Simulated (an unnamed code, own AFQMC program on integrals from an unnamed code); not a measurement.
# GeO2 (triplet): quantum Monte Carlo beside coupled cluster at scale of all distances = 2.001, cc-pVDZ

How near does AFQMC come to the top of the ladder for GeO2 (triplet)?

Computed with the unnamed code, Gaussian basis, and an in-house AFQMC program on its integrals; all values are calculated. Level: cc-pVDZ, frozen cores.

Plan: PBE (unrestricted); PBE0 (unrestricted); B3LYP (unrestricted); wB97M-V (unrestricted); B2PLYP (unrestricted); CCSD(T) on UHF; Phaseless AFQMC, CISD trial on UHF; CCSD(T) on ROHF.

2 further runs of the same task are left out: 2 that didn't finish.

### 1 The geometry

The geometry derives from a PBE0/def2-TZVP stationary point (not a proven minimum). All distances are scaled together. No spin-orbit coupling is included. The filled d shell of Ge may be among the frozen orbitals whatever the setting's name suggests; the logs give the count.

3 atoms, charge 0, spin multiplicity 3.

Atoms are counted from 1 here; the program's logs count them from 0.

No contacts short enough for the rule that draws bonds.

### 2 PBE (unrestricted)

File in.yaml:

```yaml
crystal:
  periodic: [false, false, false]
  atoms:
    - {symbol: Ge, position_ang: [0.000000, -0.091418, 1.341343]}
    - {symbol: O, position_ang: [0.000000, 1.190536, -2.155675]}
    - {symbol: O, position_ang: [0.000000, -0.775482, -3.934251]}
basis:
  gaussian: {orbitals: cc-pVDZ}
magnetization: {spin_polarized: true, initial_magnetization: 2}
hamiltonian: {xc: {name: PBE}}
output: {orbitals: {seedname: orbitals}}
```

Launch:

```
> dft run in.yaml --threads 1 --pin off --events-out ev --progress --plain --max-ram 1843MiB
```

What it wrote, cut to the lines that bear on the results:

```text
Functional definition: PBE
  name "PBE"
  cite "Perdew, Burke & Ernzerhof, Phys. Rev. Lett. 77, 3865 (1996) doi:10.1103/PhysRevLett.77.3865"
  parent pbe
[...]
645 factors; their error is unknown
[...]
mean field -60588.04536833 eV, -2226.5695992339 hartree, gradient 4.4e-6 eV, S^2 3.640797; 23 other end points of the search recorded, 0 dependent functions left out
reference -60588.04539813 eV, -2226.5696003290 hartree; 25, 23 occupied and 30, 32 virtual orbitals, 645 factors
Total energy: -60588.04539813 eV, -2226.5696003290 hartree
```

It took 58 s on 1 thread of Arm Neoverse V1, shared host.

From the report: ⟨S²⟩ of the determinant 3.641 (pure triplet: 2.00). The determinant is far from a pure spin state, so its energy mixes those of several spin states (harmless only where they are near-degenerate, as at dissociation).

### 3 PBE0 (unrestricted)

in.yaml: that of step 2 with these lines changed.

```diff
@@ -9,3 +9,3 @@
 magnetization: {spin_polarized: true, initial_magnetization: 2}
-hamiltonian: {xc: {name: PBE}}
+hamiltonian: {xc: {name: PBE0}}
 output: {orbitals: {seedname: orbitals}}
```

Launched as before.

What it wrote, cut to the lines that bear on the results:

```text
Functional definition: PBE0
  name "PBE0"
  cite "Adamo & Barone, J. Chem. Phys. 110, 6158 (1999) doi:10.1063/1.478522"
  cite "Perdew, Burke & Ernzerhof, Phys. Rev. Lett. 77, 3865 (1996) doi:10.1103/PhysRevLett.77.3865"
  parent pbe
[...]
591 factors; integrals over basis functions are off by at most 1.1e-4 eV
[...]
mean field -60589.54227340 eV, -2226.6246094808 hartree, gradient 6.6e-6 eV, S^2 3.856983; 13 other end points of the search recorded, 0 dependent functions left out
reference -60589.54229651 eV, -2226.6246103299 hartree; 25, 23 occupied and 30, 32 virtual orbitals, 591 factors
Total energy: -60589.54229651 eV, -2226.6246103299 hartree
```

Wall time 1.9 min (1 thread of Arm Neoverse V1, shared host).

From the report: ⟨S²⟩ of the determinant 3.857 (pure triplet: 2.00). The determinant is far from a pure spin state, so its energy mixes those of several spin states (harmless only where they are near-degenerate, as at dissociation).

### 4 B3LYP (unrestricted)

in.yaml: that of step 3 with these lines changed.

```diff
@@ -9,3 +9,2 @@
 magnetization: {spin_polarized: true, initial_magnetization: 2}
-hamiltonian: {xc: {name: PBE0}}
-output: {orbitals: {seedname: orbitals}}
+hamiltonian: {xc: {name: B3LYP}}
```

Same command.

What it wrote, cut to the lines that bear on the results:

```text
Functional definition: B3LYP
  name "B3LYP"
  cite "Stephens, Devlin, Chabalowski & Frisch, J. Phys. Chem. 98, 11623 (1994) doi:10.1021/j100096a001"
  cite "Becke, Phys. Rev. A 38, 3098 (1988) doi:10.1103/PhysRevA.38.3098"
  cite "Lee, Yang & Parr, Phys. Rev. B 37, 785 (1988) doi:10.1103/PhysRevB.37.785"
  cite "Vosko, Wilk & Nusair, Can. J. Phys. 58, 1200 (1980) doi:10.1139/p80-159"
[...]
591 factors; integrals over basis functions are off by at most 1.1e-4 eV
[...]
mean field -60602.20652782 eV, -2227.0900122466 hartree, gradient 6.8e-6 eV, S^2 3.777462; 17 other end points of the search recorded, 0 dependent functions left out
reference -60602.20673546 eV, -2227.0900198770 hartree; 25, 23 occupied and 30, 32 virtual orbitals, 591 factors
Total energy: -60602.20673546 eV, -2227.0900198770 hartree
```

Wall time 74 s (1 thread of Arm Neoverse V1, shared host).

From the report: ⟨S²⟩ of the determinant 3.777 (pure triplet: 2.00). The determinant is far from a pure spin state, so its energy mixes those of several spin states (harmless only where they are near-degenerate, as at dissociation).

### 5 wB97M-V (unrestricted)

in.yaml: that of step 4 with these lines changed.

```diff
@@ -9,2 +9,3 @@
 magnetization: {spin_polarized: true, initial_magnetization: 2}
-hamiltonian: {xc: {name: B3LYP}}
+hamiltonian: {xc: {name: wB97M-V}}
+output: {orbitals: {seedname: orbitals}}
```

The command is unchanged.

What it wrote, cut to the lines that bear on the results:

```text
Functional definition: wB97M-V
  name "wB97M-V"
  cite "Mardirossian & Head-Gordon, J. Chem. Phys. 144, 214110 (2016) doi:10.1063/1.4952647"
  cite "Becke, J. Chem. Phys. 107, 8554 (1997) doi:10.1063/1.475007"
  cite "Vydrov & Van Voorhis, J. Chem. Phys. 133, 244103 (2010) doi:10.1063/1.3521275"
  # Of w^i u^j: cxij and so on, Table III.
[...]
  gx(w, u) = 1 - cx + cx01*u + cx10*w
  gss(w, u) = css00 + css04*u^4 + css10*w + css20*w^2 + css43*w^4*u^3
  gos(w, u) = cos00 + cos10*w + (cos20 + cos21*u)*w^2 + (cos60 + cos61*u)*w^6
[...]
      + integral(e_c_pw_mod_opposite_spin*gos(b97_w_opposite, b97_u_opposite)) + vv10(b, c)
591 factors; integrals over basis functions are off by at most 1.1e-4 eV
132 factors; integrals over basis functions are off by at most 7.6e-5 eV
[...]
mean field -60596.68157388 eV, -2226.8869739342 hartree, gradient 8.2e-6 eV, S^2 3.931880; 16 other end points of the search recorded, 0 dependent functions left out
reference -60596.68160200 eV, -2226.8869749674 hartree; 25, 23 occupied and 30, 32 virtual orbitals, 591 factors
Total energy: -60596.68160200 eV, -2226.8869749674 hartree
```

It took 4.2 min on 1 thread of Arm Neoverse V1, shared host; peak memory 0.29 GiB.

From the report: ⟨S²⟩ of the determinant 3.932 (pure triplet: 2.00). The determinant is far from a pure spin state, so its energy mixes those of several spin states (harmless only where they are near-degenerate, as at dissociation).

### 6 B2PLYP (unrestricted)

in.yaml: that of step 5 with these lines changed.

```diff
@@ -9,3 +9,3 @@
 magnetization: {spin_polarized: true, initial_magnetization: 2}
-hamiltonian: {xc: {name: wB97M-V}}
-output: {orbitals: {seedname: orbitals}}
+hamiltonian: {xc: {name: B2PLYP}}
+correlation: {electrons: outside_noble_gas}
```

Launched as before.

What it wrote, cut to the lines that bear on the results:

```text
Functional definition: B2PLYP
  name "B2PLYP"
  cite "Grimme, J. Chem. Phys. 124, 034108 (2006) doi:10.1063/1.2148954"
  cite "Becke, Phys. Rev. A 38, 3098 (1988) doi:10.1103/PhysRevA.38.3098"
  cite "Lee, Yang & Parr, Phys. Rev. B 37, 785 (1988) doi:10.1103/PhysRevB.37.785"
[...]
591 factors; integrals over basis functions are off by at most 1.1e-4 eV
[...]
mean field -60584.30011722 eV, -2226.4319637944 hartree, gradient 9.1e-10 eV, S^2 3.947081; 16 other end points of the search recorded, 0 dependent functions left out
16 core orbitals not correlated: weight in the atoms' cores, before any rotation towards them, 1.000 or more for the frozen orbitals, at most 0.000 for the correlated occupied ones
reference -60584.30024959 eV, -2226.4319686588 hartree; 9, 7 occupied and 30, 32 virtual orbitals, 591 factors
second order -8.01599784 eV of doubles, -0.00000000 eV of singles
Total energy: -60586.46456901 eV, -2226.5115059303 hartree
```

Run time: 2 min. Hardware: 1 thread of Arm Neoverse V1, shared host.

From the report: ⟨S²⟩ of the determinant 3.947 (pure triplet: 2.00). The determinant is far from a pure spin state, so its energy mixes those of several spin states (harmless only where they are near-degenerate, as at dissociation).

### 7 CCSD(T) on UHF

in.yaml: that of step 6 with these lines changed.

```diff
@@ -9,3 +9,2 @@
 magnetization: {spin_polarized: true, initial_magnetization: 2}
-hamiltonian: {xc: {name: B2PLYP}}
-correlation: {electrons: outside_noble_gas}
+correlation: {method: ccsd_t, electrons: outside_noble_gas, hamiltonian_folder: ham}
```

The command is unchanged.

What it wrote, cut to the lines that bear on the results:

```text
Functional definition: HF
  name "HF"
  cite "Fock, Z. Phys. 61, 126 (1930) doi:10.1007/BF01340294"
  parent pbe
[...]
591 factors; integrals over basis functions are off by at most 1.1e-4 eV
[...]
mean field -60542.01990951 eV, -2224.8781948197 hartree, gradient 2.4e-8 eV, S^2 4.018214; 40 other end points of the search recorded, 0 dependent functions left out
determinant -60542.01990951 eV, -2224.8781948197 hartree, with singles and doubles -60549.96647301 eV, -2225.1702256416 hartree
determinant -60542.01590231 eV, -2224.8780475577 hartree, with singles and doubles -60549.96075871 eV, -2225.1700156450 hartree
determinant -60542.01387698 eV, -2224.8779731279 hartree, with singles and doubles -60549.95781106 eV, -2225.1699073211 hartree
determinant -60542.01024886 eV, -2224.8778397973 hartree, with singles and doubles -60549.95271236 eV, -2225.1697199472 hartree
[...]
determinant -60541.98453643 eV, -2224.8768948827 hartree, with singles and doubles -60549.92459125 eV, -2225.1686865155 hartree
determinant -60541.95668109 eV, -2224.8758712178 hartree, with singles and doubles -60549.88966013 eV, -2225.1674028206 hartree
determinant -60541.90487302 eV, -2224.8739673065 hartree, with singles and doubles -60549.84516685 eV, -2225.1657677227 hartree
determinant -60541.88391635 eV, -2224.8731971631 hartree, with singles and doubles -60549.80799736 eV, -2225.1644017690 hartree
16 core orbitals not correlated: weight in the atoms' cores, before any rotation towards them, 1.000 or more for the frozen orbitals, at most 0.000 for the correlated occupied ones
reference -60542.01990951 eV, -2224.8781948197 hartree; 9, 7 occupied and 30, 32 virtual orbitals, 591 factors
second order -6.68279512 eV of doubles, -0.00000000 eV of singles
cycle   1  -7.94740391 eV  change    3.5e-8 eV  update   9.3e-6
perturbative correction -0.06652747 eV, -0.0024448394 hartree
Total energy: -60550.03384089 eV, -2225.1727013657 hartree
```

It took 2.7 min on 1 thread of Arm Neoverse V1, shared host.

From the report: ⟨S²⟩ of the determinant 4.018 (pure triplet: 2.00); correlation -8.0139 eV; T1 0.008; largest double amplitude 0.10. The determinant is far from a pure spin state, so its energy mixes those of several spin states (harmless only where they are near-degenerate, as at dissociation).

This run also writes the integrals to the folder ham.

### 8 Phaseless AFQMC, CISD trial on UHF

It reads the integrals that the CCSD(T) run on this determinant wrote.

Launch:

```
> afqmc ham --method phaseless --trial cisd --walkers 60 --populations 1 --least-time 40 --time-step 0.005 --steps-per-block 50 --equilibration-blocks 40 --max-blocks 300 --target-error 0.00096 --factor-cut 1e-05 --start spin_pure --seed 7924 --release-times 0.24,0.51,0.99,1.62,2.4 --release-step 0.03 --release-every 4 --taylor-order 6
```

What it wrote:

```text
orbitals 39  electrons 9 7  factors 229 of 591
reference energy -2224.87819482 Eh
CCSD correlation -0.29206171 Eh in 55 cycles, weight of the determinant in the CISD state 0.8949
energy of the start -2225.163936 Eh
 block  time / (1/Eh)  mean weight  energy / Eh
     1     0.250  1.0029  -2225.163528
     2     0.500  1.0031  -2225.165527
     3     0.750  0.9991  -2225.167818
     4     1.000  0.9984  -2225.173177
     5     1.250  1.0009  -2225.170827
     6     1.500  0.9995  -2225.169712
     7     1.750  0.9962  -2225.173409
     8     2.000  1.0026  -2225.174109
     9     2.250  1.0023  -2225.177431
    10     2.500  0.9989  -2225.171061
    11     2.750  1.0011  -2225.174986
    16     4.000  1.0042  -2225.169511
    21     5.250  1.0009  -2225.172604
    26     6.500  1.0012  -2225.179226
    31     7.750  0.9992  -2225.173210
    36     9.000  1.0019  -2225.165899
    41    10.250  1.0003  -2225.168119
    46    11.500  0.9994  -2225.174683
    51    12.750  0.9980  -2225.175186
    56    14.000  0.9992  -2225.171503
    61    15.250  0.9975  -2225.175844
    66    16.500  1.0031  -2225.169110
    71    17.750  1.0037  -2225.171979
    76    19.000  0.9964  -2225.173283
    81    20.250  1.0020  -2225.168409
    86    21.500  0.9980  -2225.171140
    91    22.750  1.0033  -2225.168755
    96    24.000  1.0010  -2225.182696
   101    25.250  1.0015  -2225.171349
   106    26.500  0.9970  -2225.173483
   111    27.750  0.9959  -2225.166756
   116    29.000  1.0020  -2225.168425
   121    30.250  1.0044  -2225.172993
   126    31.500  0.9921  -2225.175520
   131    32.750  0.9960  -2225.171378
   136    34.000  1.0009  -2225.172897
   141    35.250  0.9978  -2225.173412
   146    36.500  1.0035  -2225.166460
   151    37.750  0.9931  -2225.158209
   156    39.000  0.9953  -2225.170242
   161    40.250  0.9963  -2225.172140
   166    41.500  0.9992  -2225.167028
   171    42.750  1.0030  -2225.169401
   176    44.000  0.9972  -2225.171863
   181    45.250  0.9960  -2225.173527
   186    46.500  0.9998  -2225.171482
   191    47.750  0.9983  -2225.167331
   196    49.000  1.0003  -2225.166468
blocks merged  error / Eh  count
     1  0.000504  160
     2  0.000589  80
     4  0.000586  40
     8  0.000577  20
    16  0.000593  10
released: time / (1/Eh)  energy / Eh  error  mean overlap
  0.24  -2225.171471  0.000885  0.9946
  0.51  -2225.171933  0.001105  1.0159
  0.99  -2225.172717  0.001333  1.0517
  1.62  -2225.170722  0.002268  1.0854
  2.40  -2225.167605  0.004349  1.1571
energy -2225.170814 +/- 0.000586 Eh
```

Energy -60549.9825 ± 0.0159 eV. Caveats: constraint bias not in the error.

(Part 1 of 2 ends here.)
